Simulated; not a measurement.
# CoPtO2 (R-3m): equation of state, part 3 of 4

How stiff is CoPtO2 (R-3m)? Energies and pressures are computed at volumes on both sides of the relaxed cell and fitted.

DFT PBE+U (U_eff = 3.3 eV on Co 3d), scalar-relativistic, plane waves, PAW.

### Step 4. Volume × 0.960

Contents of input.yaml:

```yaml
crystal:
  lattice:
    - [1.401238346, 0.8090053363, 5.8923942028]
    - [-1.401238346, 0.8090053363, 5.8923942028]
    - [0.0, -1.6180106725, 5.8923942028]
  atoms:
    - { symbol: Co, position: [0.5, 0.5, 0.5], spin: 0.05 }
    - { symbol: Pt, position: [0.0, 0.0, 0.0], spin: 0.05 }
    - { symbol: O, position: [0.8880092027, 0.8880092027, 0.8880092027] }
    - { symbol: O, position: [0.1119907973, 0.1119907973, 0.1119907973] }
basis:
  ecutwfc: 300
  ecutrho_ratio: 4
kpoints:
  mp_grid: { grid: [8, 8, 8] }
hamiltonian:
  xc: pbe
  hubbard:
    sites:
      - { species: Co, l: d, u_eff: 3.3, starting_ns: start.occupation_matrices }
    ns_hold: { iters: 6 }
scf:
  occupations: { method: gaussian, width: 0.05 }
  lower_state_search: "off"
output:
  forces: true
  stress: true
  eigenvalues: true
  populations: true
magnetization:
  spin_polarized: true
relax:
  f_tol: 0.01
  max_steps: 40
  cell: { stress_tol: 0.1, fix: [volume] }
```

The open shells start from the occupation matrices of the run at the neighbouring geometry (file start.occupation_matrices).

Started as:

```sh
dft run input.yaml --threads 2 --pin off --max-ram 5120MiB --backend cpu --events-out ev --progress --plain --runs-dir out
```

The program printed:

```text
Warning: basis.ecutwfc = 300 eV is below the records' recommended 420 eV, and the density's cutoff is lower with it unless basis.ecutrho_ratio is high enough to keep the records' density cutoff: compare with a run at a higher cutoff
Warning: basis.ecutrho_ratio = 4 (ecutrho = 1200 eV) is below the records' recommended 1680 eV
Warning: RAYON_NUM_THREADS=2 ignored (pool sized by the plan → 2); use --threads N
basis.fft_grid_basis auto: the FFT boxes are laid along the combinations [[1, 0, -1], [0, 1, -1], [0, 0, 1]] of the cell's own vectors, 2.802, 2.802 and 6.111 Å long. The dense box has 16×16×36 points. Along the cell's own vectors, as sized, it would have 36×36×36, 5.06 times as many. Of the 12 symmetry operations that the crystal satisfies within crystal.symmetry.tolerance (time reversal apart; of a slab, those that keep its plane) the dense box along the cell's own vectors carries 12, and the one as laid loses 8 of those. basis.fft_grid_basis: typed keeps the cell's own vectors: state it where this run's energies or levels are differenced outside the engine with another run's, or held beside a run that keeps those vectors.
Co: projections on atomic orbitals take those of the free atom [Ne] 3s2 3p6 3d7 4s2, of charge +0.00 (hamiltonian.pseudopotentials.projection_atoms); the dataset's partial waves leave at most 1.4e-6 of an orbital's norm unspanned inside its sphere
Pt: projections on atomic orbitals take those of the free atom [Kr 4d10 4f14] 5s2 5p6 5d9 6s1, of charge +0.00 (hamiltonian.pseudopotentials.projection_atoms); the dataset's partial waves leave at most 9.1e-5 of an orbital's norm unspanned inside its sphere
O: projections on atomic orbitals take those of the free atom [He] 2s2 2p4, of charge +0.00 (hamiltonian.pseudopotentials.projection_atoms); the dataset's partial waves leave at most 1.9e-8 of an orbital's norm unspanned inside its sphere
hamiltonian.hubbard.sites[].starting_ns: atoms 0 take their starting occupation matrices from start.occupation_matrices, whose run converged (SHA-256 )
Engine: dft, aarch64-unknown-linux-gnu
Pseudopotentials: kind: paw
Pseudopotential: Co, paw, valence charge 17, recommended cutoff 420 eV (normal), Co.paw
Pseudopotential: Pt, paw, valence charge 18, recommended cutoff 420 eV (normal), Pt.paw
Pseudopotential: O, paw, valence charge 6, recommended cutoff 420 eV (normal), O.paw
Functional definition: PBE
  parameter kappa = 0.804
  parameter beta = 0.06672455060314922
  exchange = pbe_x(kappa = kappa, mu = beta*pi^2/3)
  correlation = pbe_c(beta = beta)
Crystal: 4 atoms, lattice volume = 40.078 Å³
Basis set: ecut = 300 eV, 461 PW (Γ), FFT grids on a1−a3, a2−a3, a3, exchange–correlation on 32×32×72 points (8 copies of the dense FFT grid, shifted against one another)
Bands: 29, of which v1, the nominal top of the filled ones, is band 24 counted from 1 (23 counted from 0)
Symmetry: 12 space group operations
Space group: R-3m (ITA 166), of the structure as read, at distance tolerance 3.4e-5 Å
Magnetic group: BNS 166.97 (UNI 1327), of the structure as read, at distance tolerance 3.4e-5 Å
k-points: 65 of 512
Non-local potential: Co, projectors of the file, l = 0: 3, l = 1: 2, l = 2: 3, l = 3: 1
Non-local potential: Pt, projectors of the file, l = 0: 3, l = 1: 2, l = 2: 2, l = 3: 1
Non-local potential: O, projectors of the file, l = 0: 2, l = 1: 2, l = 2: 1
PAW form: soft (Blöchl's): semilocal exchange-correlation on the pseudo side does not see the compensation charge
PAW one-centre angular grid: Co, 590 points (default); XC on 64 Gauss nodes
PAW one-centre angular grid: Pt, 590 points (default); XC on 64 Gauss nodes
PAW one-centre angular grid: O, 110 points (default); XC on 64 Gauss nodes
Initial density: superposition of atomic densities (chi_scale 0.1, normalization cell, long waves kept (reshape's long-wave potential 0.27 eV rms))
Starting moments: Σ|m| = 0.1 μB on 2 of 4 sites
Initial wavefunctions: pseudopotential atomic-orbital guess
Functional: x = pbe(κ = 0.804, μ = 0.2195149727645171), c = pbe(β = 0.06672455060314922)
SCF iter   1: F=—  HF=-18783.573318 eV  |F-HF|=—  |Δ(HF+E_count)|=         —  Δρ=2.05e-1 (↑2.01e-1 ↓2.05e-1)  dr2=7.91e1  dr2_m=3.57e-3  M=0.023 μB ∫|m|=0.024 μB  β_m=0.30  ethr=3.10e-3  ⟨swp⟩=5.4  Hψ=13157  notcnv=0
preconditioner: auto → Kerker (q_TF=auto, 2.802 Å⁻¹)  [metal: Δε(μ)=0.023 eV  Ē_g=11.553 eV  σ=0.050 eV  W_gap=0.25  n_scr=16 (ndim 8)  ℏωp=32.7 eV  f_vac=0.000  D(μ)=1.95/eV (n_scr^D=22)]
spin=Collinear: Kerker preconditioning applied to the charge; magnetization (m = ρ↑ − ρ↓) channel mixes plain (no charge-response kernel on spin).
SCF iter   2: F=—  HF=-18780.197114 eV  |F-HF|=—  |Δ(HF+E_count)|=    3.38e0  Δρ=1.01e-1 (↑1.01e-1 ↓9.79e-2)  dr2=6.28e0  dr2_m=1.52e-3  M=0.028 μB ∫|m|=0.029 μB  β_m=0.30  ethr=3.10e-3  ⟨swp⟩=3.0  Hψ=9026  notcnv=0  defer=146
SCF iter   3: F=—  HF=-18779.235604 eV  |F-HF|=—  |Δ(HF+E_count)|=   9.62e-1  Δρ=4.72e-2 (↑4.72e-2 ↓4.56e-2)  dr2=9.02e-1  dr2_m=1.50e-3  M=0.020 μB ∫|m|=0.025 μB  β_m=0.30  ethr=3.10e-3  ⟨swp⟩=2.0  Hψ=8102  notcnv=0  defer=168
SCF iter   4: F=—  HF=-18779.044015 eV  |F-HF|=—  |Δ(HF+E_count)|=   1.92e-1  Δρ=1.97e-2 (↑1.87e-2 ↓1.97e-2)  dr2=3.69e-1  dr2_m=8.08e-4  M=0.019 μB ∫|m|=0.024 μB  β_m=0.30  ethr=1.92e-3  ⟨swp⟩=2.2  Hψ=7118  notcnv=0  defer=166
SCF iter   5: F=—  HF=-18779.004765 eV  |F-HF|=—  |Δ(HF+E_count)|=   3.93e-2  Δρ=8.51e-3 (↑8.51e-3 ↓7.64e-3)  dr2=8.91e-2  dr2_m=4.44e-4  M=0.020 μB ∫|m|=0.023 μB  β_m=0.30  ethr=7.85e-4  ⟨swp⟩=2.2  Hψ=5477  notcnv=0  defer=166
SCF iter   6: F=—  HF=-18779.001205 eV  |F-HF|=—  |Δ(HF+E_count)|=   3.56e-3  Δρ=9.55e-3 (↑8.33e-3 ↓9.55e-3)  dr2=7.44e-2  dr2_m=2.45e-4  M=0.019 μB ∫|m|=0.022 μB  β_m=0.30  ethr=1.89e-4  ⟨swp⟩=2.0  Hψ=6962  notcnv=0  defer=166
Mixer restart at iter 6: flushing history
spin-set hold released at iteration 6 (site moments contracting): the magnetisation degrees of freedom join the quasi-Newton model from the next iteration; the mixer history was flushed
SCF iter   7: F=—  HF=-18778.991690 eV  |F-HF|=—  |Δ(HF+E_count)|=   9.52e-3  Δρ=2.58e-3 (↑2.58e-3 ↓2.20e-3)  dr2=1.59e-2  dr2_m=1.39e-4  M=0.019 μB ∫|m|=0.021 μB  β_m=0.30  ethr=1.58e-4  ⟨swp⟩=2.0  Hψ=5110  notcnv=0  defer=166
Mixer restart at iter 7: flushing history
SCF iter   8: F=—  HF=-18778.991283 eV  |F-HF|=—  |Δ(HF+E_count)|=         —  Δρ=1.85e-3 (↑1.85e-3 ↓1.85e-3)  dr2=9.90e-3  dr2_m=7.80e-5  M=0.019 μB ∫|m|=0.020 μB  β_m=0.30  ethr=3.38e-5  ⟨swp⟩=1.0  Hψ=3790  notcnv=0  defer=166
SCF iter   9: F=—  HF=-18778.991066 eV  |F-HF|=—  |Δ(HF+E_count)|=   2.17e-4  Δρ=1.51e-3 (↑1.48e-3 ↓1.51e-3)  dr2=7.20e-3  dr2_m=4.36e-5  M=0.019 μB ∫|m|=0.020 μB  β_m=0.53  ethr=2.11e-5  ⟨swp⟩=1.0  Hψ=3604  notcnv=0  defer=166
SCF iter  10: F=—  HF=-18778.990495 eV  |F-HF|=—  |Δ(HF+E_count)|=   5.71e-4  Δρ=5.13e-4 (↑4.89e-4 ↓5.13e-4)  dr2=1.26e-3  dr2_m=3.99e-7  M=0.018 μB ∫|m|=0.018 μB  β_m=0.75  ethr=1.53e-5  ⟨swp⟩=1.2  Hψ=3772  notcnv=0  defer=166
SCF iter  11: F=—  HF=-18778.990251 eV  |F-HF|=—  |Δ(HF+E_count)|=   2.44e-4  Δρ=3.95e-4 (↑3.66e-4 ↓3.95e-4)  dr2=1.98e-4  dr2_m=2.41e-7  M=0.018 μB ∫|m|=0.019 μB  β_m=0.77  ethr=2.69e-6  ⟨swp⟩=2.2  Hψ=5709  notcnv=0  defer=166
SCF iter  12: F=—  HF=-18778.990248 eV  |F-HF|=—  |Δ(HF+E_count)|=   2.71e-6  Δρ=2.41e-4 (↑2.41e-4 ↓2.26e-4)  dr2=6.64e-5  dr2_m=5.41e-8  M=0.018 μB ∫|m|=0.019 μB  β_m=0.66  ethr=4.21e-7  ⟨swp⟩=2.4  Hψ=5606  notcnv=0  defer=166
SCF iter  13: F=—  HF=-18778.990230 eV  |F-HF|=—  |Δ(HF+E_count)|=   1.83e-5  Δρ=8.14e-5 (↑7.55e-5 ↓8.14e-5)  dr2=2.50e-5  dr2_m=1.07e-8  M=0.018 μB ∫|m|=0.019 μB  β_m=0.70  ethr=1.41e-7  ⟨swp⟩=2.2  Hψ=5004  notcnv=0  defer=166
SCF iter  14: F=—  HF=-18778.990227 eV  |F-HF|=—  |Δ(HF+E_count)|=   2.78e-6  Δρ=3.35e-5 (↑3.35e-5 ↓3.27e-5)  dr2=4.62e-6  dr2_m=3.88e-9  M=0.018 μB ∫|m|=0.019 μB  β_m=0.85  ethr=5.31e-8  ⟨swp⟩=1.0  Hψ=3604  notcnv=0  defer=166
SCF iter  15: F=—  HF=-18778.990226 eV  |F-HF|=—  |Δ(HF+E_count)|=   6.44e-7  Δρ=2.33e-5 (↑2.33e-5 ↓2.18e-5)  dr2=1.15e-6  dr2_m=3.18e-9  M=0.018 μB ∫|m|=0.019 μB  β_m=0.87  ethr=9.82e-9  ⟨swp⟩=2.0  Hψ=5071  notcnv=0  defer=166
iter 16 did not close the SCF: its close was put off for a magnetic moment that had not settled (scf_convergence_deferred on its scf_iter line)
SCF iter  16: F=-18778.990226 eV  HF=-18778.990226 eV  |F-HF|=3.07e-8  |Δ(HF+E_count)|=   1.92e-7  Δρ=4.22e-6 (↑3.67e-6 ↓4.22e-6)  dr2=4.99e-8  dr2_m=2.00e-9  M=0.017 μB ∫|m|=0.019 μB  β_m=0.93  ethr=2.13e-10  ⟨swp⟩=7.9  Hψ=15758  notcnv=0
iter 17 did not close the SCF: its close was put off for a magnetic moment that had not settled (scf_convergence_deferred on its scf_iter line)
SCF iter  17: F=-18778.990226 eV  HF=-18778.990226 eV  |F-HF|=3.27e-10  |Δ(HF+E_count)|=   2.59e-9  Δρ=2.48e-6 (↑2.47e-6 ↓2.48e-6)  dr2=1.54e-9  dr2_m=1.80e-9  M=0.017 μB ∫|m|=0.019 μB  β_m=0.97  ethr=1.06e-10  ⟨swp⟩=2.0  Hψ=11657  notcnv=0
iter 18 did not close the SCF: its close was put off for a magnetic moment that had not settled (scf_convergence_deferred on its scf_iter line)
SCF iter  18: F=-18778.990226 eV  HF=-18778.990226 eV  |F-HF|=8.00e-11  |Δ(HF+E_count)|=   3.01e-9  Δρ=2.40e-6 (↑2.40e-6 ↓2.00e-6)  dr2=8.85e-10  dr2_m=1.54e-9  M=0.017 μB ∫|m|=0.019 μB  β_m=0.98  ethr=3.28e-12  ⟨swp⟩=1.0  Hψ=10104  notcnv=0
iter 19 did not close the SCF: its close was put off for a magnetic moment that had not settled (scf_convergence_deferred on its scf_iter line)
SCF iter  19: F=-18778.990226 eV  HF=-18778.990226 eV  |F-HF|=5.17e-10  |Δ(HF+E_count)|=   4.65e-9  Δρ=1.84e-6 (↑1.76e-6 ↓1.84e-6)  dr2=1.17e-10  dr2_m=1.15e-9  M=0.017 μB ∫|m|=0.018 μB  β_m=0.99  ethr=1.88e-12  ⟨swp⟩=1.0  Hψ=10977  notcnv=0
iter 20 did not close the SCF: its close was put off for a magnetic moment that had not settled (scf_convergence_deferred on its scf_iter line)
SCF iter  20: F=-18778.990226 eV  HF=-18778.990226 eV  |F-HF|=1.38e-10  |Δ(HF+E_count)|=   6.05e-9  Δρ=1.57e-6 (↑1.52e-6 ↓1.57e-6)  dr2=5.57e-10  dr2_m=6.98e-10  M=0.017 μB ∫|m|=0.018 μB  β_m=1.00  ethr=1.00e-12  ⟨swp⟩=1.0  Hψ=11986  notcnv=0
iter 21 did not close the SCF: its close was put off for a magnetic moment that had not settled (scf_convergence_deferred on its scf_iter line)
SCF iter  21: F=-18778.990226 eV  HF=-18778.990226 eV  |F-HF|=3.27e-10  |Δ(HF+E_count)|=   9.52e-9  Δρ=7.22e-7 (↑6.74e-7 ↓7.22e-7)  dr2=4.83e-10  dr2_m=4.80e-11  M=0.016 μB ∫|m|=0.017 μB  β_m=1.00  ethr=1.00e-12  ⟨swp⟩=1.0  Hψ=13495  notcnv=0
SCF iter  22: F=-18778.990226 eV  HF=-18778.990226 eV  |F-HF|=2.18e-11  |Δ(HF+E_count)|=  2.55e-10  Δρ=2.84e-7 (↑2.82e-7 ↓2.84e-7)  dr2=4.49e-11  dr2_m=2.21e-11  M=0.016 μB ∫|m|=0.017 μB  ethr=1.00e-12  ⟨swp⟩=1.1  Hψ=11149  notcnv=0
SCF 1 converged in 22 iterations: F = -18778.990226 eV  dr2 = 4.49e-11
relax step   1: F+E_penalty+E_count = -18778.99022600 eV  Δ(F+E_penalty+E_count) = +0.000e0 eV  max|allowed force component| = 2.492e-2 eV/Å  Δτ_max = 0.0000 Å  P = +10.387 GPa  Ω = 40.078 Å³  fix = [volume]  reactions: volume +10.387 GPa  (22 SCF iters, dr2 threshold 1.00e-7 eV, accepted)
[... from here on, the SCF cycles and remarks between the steps are left out ...]
relax step   2: F+E_penalty+E_count = -18778.99091272 eV  Δ(F+E_penalty+E_count) = -6.867e-4 eV  max|allowed force component| = 3.544e-2 eV/Å  Δτ_max = 0.0022 Å  P = +10.036 GPa  Ω = 40.078 Å³  energy of the carried Pulay correction = +3.776e-15 eV  fix = [volume]  reactions: volume +10.036 GPa  (18 SCF iters, dr2 threshold 4.00e-7 eV, accepted)
relax step   3: F+E_penalty+E_count = -18778.99101250 eV  Δ(F+E_penalty+E_count) = -9.978e-5 eV  max|allowed force component| = 1.983e-2 eV/Å  Δτ_max = 0.0001 Å  P = +10.114 GPa  Ω = 40.078 Å³  energy of the carried Pulay correction = +3.776e-15 eV  fix = [volume]  reactions: volume +10.114 GPa  (10 SCF iters, dr2 threshold 4.00e-7 eV, accepted)
relax step   4: F+E_penalty+E_count = -18778.99102534 eV  Δ(F+E_penalty+E_count) = -1.283e-5 eV  max|allowed force component| = 8.923e-4 eV/Å  Δτ_max = 0.0006 Å  P = +10.101 GPa  Ω = 40.078 Å³  energy of the carried Pulay correction = +3.776e-15 eV  fix = [volume]  reactions: volume +10.101 GPa  (12 SCF iters, dr2 threshold 2.46e-8 eV, accepted)
relax step   5: F+E_penalty+E_count = -18778.98725498 eV  Δ(F+E_penalty+E_count) = +3.770e-3 eV  max|allowed force component| = 8.734e-3 eV/Å  Δτ_max = 0.0000 Å  P = +10.162 GPa  Ω = 40.078 Å³  fix = [volume]  reactions: volume +10.162 GPa  stress off target by 6.04e-1 GPa on what of the cell is left free  SCF on the basis re-selected at this cell (its energy is not comparable with the rows above)  (17 SCF iters)
relax step   6: F+E_penalty+E_count = -18778.98738462 eV  Δ(F+E_penalty+E_count) = -1.296e-4 eV  max|allowed force component| = 1.987e-4 eV/Å  Δτ_max = 0.0003 Å  P = +10.086 GPa  Ω = 40.078 Å³  energy of the carried Pulay correction = +5.080e-5 eV  fix = [volume]  reactions: volume +10.086 GPa  (10 SCF iters, dr2 threshold 4.00e-7 eV, accepted)
relax step   7: F+E_penalty+E_count = -18778.99155937 eV  Δ(F+E_penalty+E_count) = -4.175e-3 eV  max|allowed force component| = 7.020e-4 eV/Å  Δτ_max = 0.0000 Å  P = +10.074 GPa  Ω = 40.078 Å³  fix = [volume]  reactions: volume +10.074 GPa  stress off target by 2.52e-1 GPa on what of the cell is left free  SCF on the basis re-selected at this cell (its energy is not comparable with the rows above)  (16 SCF iters)
relax step   8: F+E_penalty+E_count = -18778.99159503 eV  Δ(F+E_penalty+E_count) = -3.566e-5 eV  max|allowed force component| = 3.997e-4 eV/Å  Δτ_max = 0.0002 Å  P = +10.038 GPa  Ω = 40.078 Å³  energy of the carried Pulay correction = +2.078e-5 eV  fix = [volume]  reactions: volume +10.038 GPa  (9 SCF iters, dr2 threshold 1.59e-7 eV, accepted)
relax step   9: F+E_penalty+E_count = -18778.99006532 eV  Δ(F+E_penalty+E_count) = +1.530e-3 eV  max|allowed force component| = 5.536e-4 eV/Å  Δτ_max = 0.0000 Å  P = +10.043 GPa  Ω = 40.078 Å³  fix = [volume]  reactions: volume +10.043 GPa  stress off target by 9.86e-2 GPa on what of the cell is left free  SCF on the basis re-selected at this cell (its energy is not comparable with the rows above)  (12 SCF iters)
basis re-selected at this cell: Δ(F+E_penalty+E_count) = +1.530e-3 eV, ΔP = +0.005 GPa vs the last step (what re-selecting the basis moved, of the pressure what is left beyond the Pulay correction that the steps carried, after the strain that the cell walked since its last selection, with what the two solves' SCF thresholds leave and, on support functions, any second-order correction that the steps lacked; it is no measure of the basis error at this ecutwfc). This SCF's stress stands 9.86e-2 GPa from its target on what of the cell is left free (relax.cell.stress_tol is 1.00e-1 GPa) and its largest allowed force component is 5.54e-4 eV/Å (relax.f_tol is 1.00e-2 eV/Å): within both
SCF converged after 12 iterations
Magnetization: 0.0094 μB (23.5047 up, 23.4953 down)
Absolute magnetization: 0.0101 μB (∫|ρ↑−ρ↓|, with the PAW one-centre terms)
Spin contamination: 0.0000 ħ² per cell (⟨S²⟩ above its minimum at these occupations)
Per-site moments (μB) at R_I (Å): [(-0.00033731824114824484, 0.7778616563910589), (0.006455253292717128, 0.8179981942794677), (0.00017197275722768938, 0.7778616563910591), (0.00017197275722761213, 0.7778616563910589)]
Free energy (F): -18778.990065 eV
Harris-Foulkes:  -18778.990065 eV  (|F-HF|=2.91e-11)
Internal energy: -18778.987103 eV  (E = F + TS)
E sigma→0 (E₀):  -18778.988584 eV
Entropy (-TS):   -0.002963 eV (-0.741 meV/atom)
Fermi energy:    16.747047 eV
--- Per-component energies (eV) ---
  E_band       = -466.209149
  E_kinetic    = 1449.493808
  E_local      = -5622.861225  (includes V_loc(G=0)·N_el)
  E_nonlocal   = 760.064627
  E_hartree    = 2261.177254
  E_xc         = -568.929514
  E_vxc        = -697.245502  (∫ρ·V_xc dr)
  E_hubbard    = 1.655601  (on-site DFT+U / exact-exchange correction)
  E_vhub       = -8.923851  (the Hubbard potential's part of the band-sum identity)
  E_paw        = -11294.579272  (= ΣΔE_a)
  E_vpaw       = -869.110186  (= ΣTr[D̂ρ^β])
  E_aug_tail   = 0.019034  (compensation charges beyond the density's cutoff)
  E_ewald      = -5765.027416
  E_smearing   = -0.002963  (= −TS)
  E_closure    = 0.000000  (closes the sum)
  Σ components = -18778.990065   (vs F -18778.990065, Δ=0.00e0)
--- Specified on-site occupations, and those of the state reported ---
  electrons in the specified blocks: 7.4103 specified, 7.4152 found
  site 0 (l=d) ↑: largest change of an orbital's occupation 0.0028; electrons 3.7049 specified, 3.7074 found; spectral distance 0.0023
  site 0 (l=d) ↓: largest change of an orbital's occupation 0.0028; electrons 3.7054 specified, 3.7078 found; spectral distance 0.0022
--- Forces (eV/Å), atoms counted from 1 ---
  atom   1  Co     0.00000000     0.00000000    -0.00000000
  atom   2  Pt    -0.00000000     0.00000000    -0.00000000
  atom   3  O     -0.00000000    -0.00000000    -0.00055358
  atom   4  O      0.00000000     0.00000000     0.00055358
  max |Σ_I F_I| component: 1.22e-29 eV/Å
--- Stress (GPa, compression-positive) ---
        9.993410       0.000000       0.000000
        0.000000       9.993410       0.000000
        0.000000       0.000000      10.141238
  P = ⅓ Tr σ = 10.0427 GPa (100.427 kbar)
--- Band table (eV; the first three rows and the last of 130) ---
  k-point 0 ↑: bands = ["-81.8422", "-78.9071", "-42.2125", "-42.2125", "-42.1850", "-36.4024", "-35.6750", "-35.6750", "-4.7520", "-2.7864", "7.0170", "9.7782", "10.4561", "10.4561", "12.4265", "13.5792", "13.5792", "13.7991", "13.7991", "13.8224", "13.8224", "14.0237", "15.4142", "15.4142", "19.1071", "19.1071", "19.9461", "22.6333", "26.2693"]
[... 3 lines left out ...]
Occupation matrices written to <dir>
--- Relaxed structure (6 steps of the walk, 6 accepted, 3 SCFs on fresh bases) ---
  F+E_penalty+E_count = -18778.99006532 eV   max|allowed force component| = 5.536e-4 eV/Å   (the final SCF, on the basis selected at the relaxed cell)
  cell:  # Å, volume = 40.0780 Å³
    - [1.3989119918136244, 0.8076622150629142, 5.91200829414823]
    - [-1.3989119918136244, 0.8076622150629142, 5.91200829414823]
    - [2.700885929336623e-33, -1.615324430075662, 5.912008294155083]
  atoms:
    - { symbol: Co, position: [0.5000000000000002, 0.5000000000000002, 0.5000000000000001] }
    - { symbol: Pt, position: [-1.7250026079590766e-20, -1.7250026079590628e-20, -1.7250026080093217e-20] }
    - { symbol: O, position: [0.8881921998492439, 0.8881921998492439, 0.8881921998492437] }
    - { symbol: O, position: [0.1118078001507565, 0.1118078001507565, 0.11180780015075649] }
--- Löwdin populations: 4 sites ---
  site symbol       q [e]    m [muB]
     0     Co     15.9463    -0.0004
     1     Pt     17.5313     0.0093
     2      O      6.6689     0.0002
     3      O      6.6689     0.0002
  spilling = 0.003928 (of n_electrons = 47.000000)
```

It took 49 s on 2 threads of Arm Neoverse V2, shared host; peak memory 0.41 GiB.

Step by step:

| step | energy from step 1 (meV/atom) | largest force component (eV/Å) | pressure (GPa) | volume (Å³/atom) |
| --- | --- | --- | --- | --- |
| 1 | 0.0 | 0.025 | 10.39 | 10.020 |
| 2 | -0.2 | 0.035 | 10.04 | 10.020 |
| 3 | -0.2 | 0.020 | 10.11 | 10.020 |
| 4 | -0.2 | 0.001 | 10.10 | 10.020 |
| 5 | 0.7 | 0.009 | 10.16 | 10.020 |
| 6 | 0.7 | 0.000 | 10.09 | 10.020 |
| 7 | -0.3 | 0.001 | 10.07 | 10.020 |
| 8 | -0.3 | 0.000 | 10.04 | 10.020 |
| 9 | 0.0 | 0.001 | 10.04 | 10.020 |

Step 1 is the start. Steps 5, 7 repeat a cell on a basis chosen anew, so the energy can jump there without a move. Step 9 repeats the geometry before it on a plane-wave basis chosen anew for the final cell, which shifts the energy by +0.4 meV/atom. The run keeps the 12 symmetry operations that it found, so it can't reach a distortion that breaks them.

Result: volume 10.020 Å³/atom, pressure 10.04 GPa, metallic, no moment left.

[end of part 3 of 4]
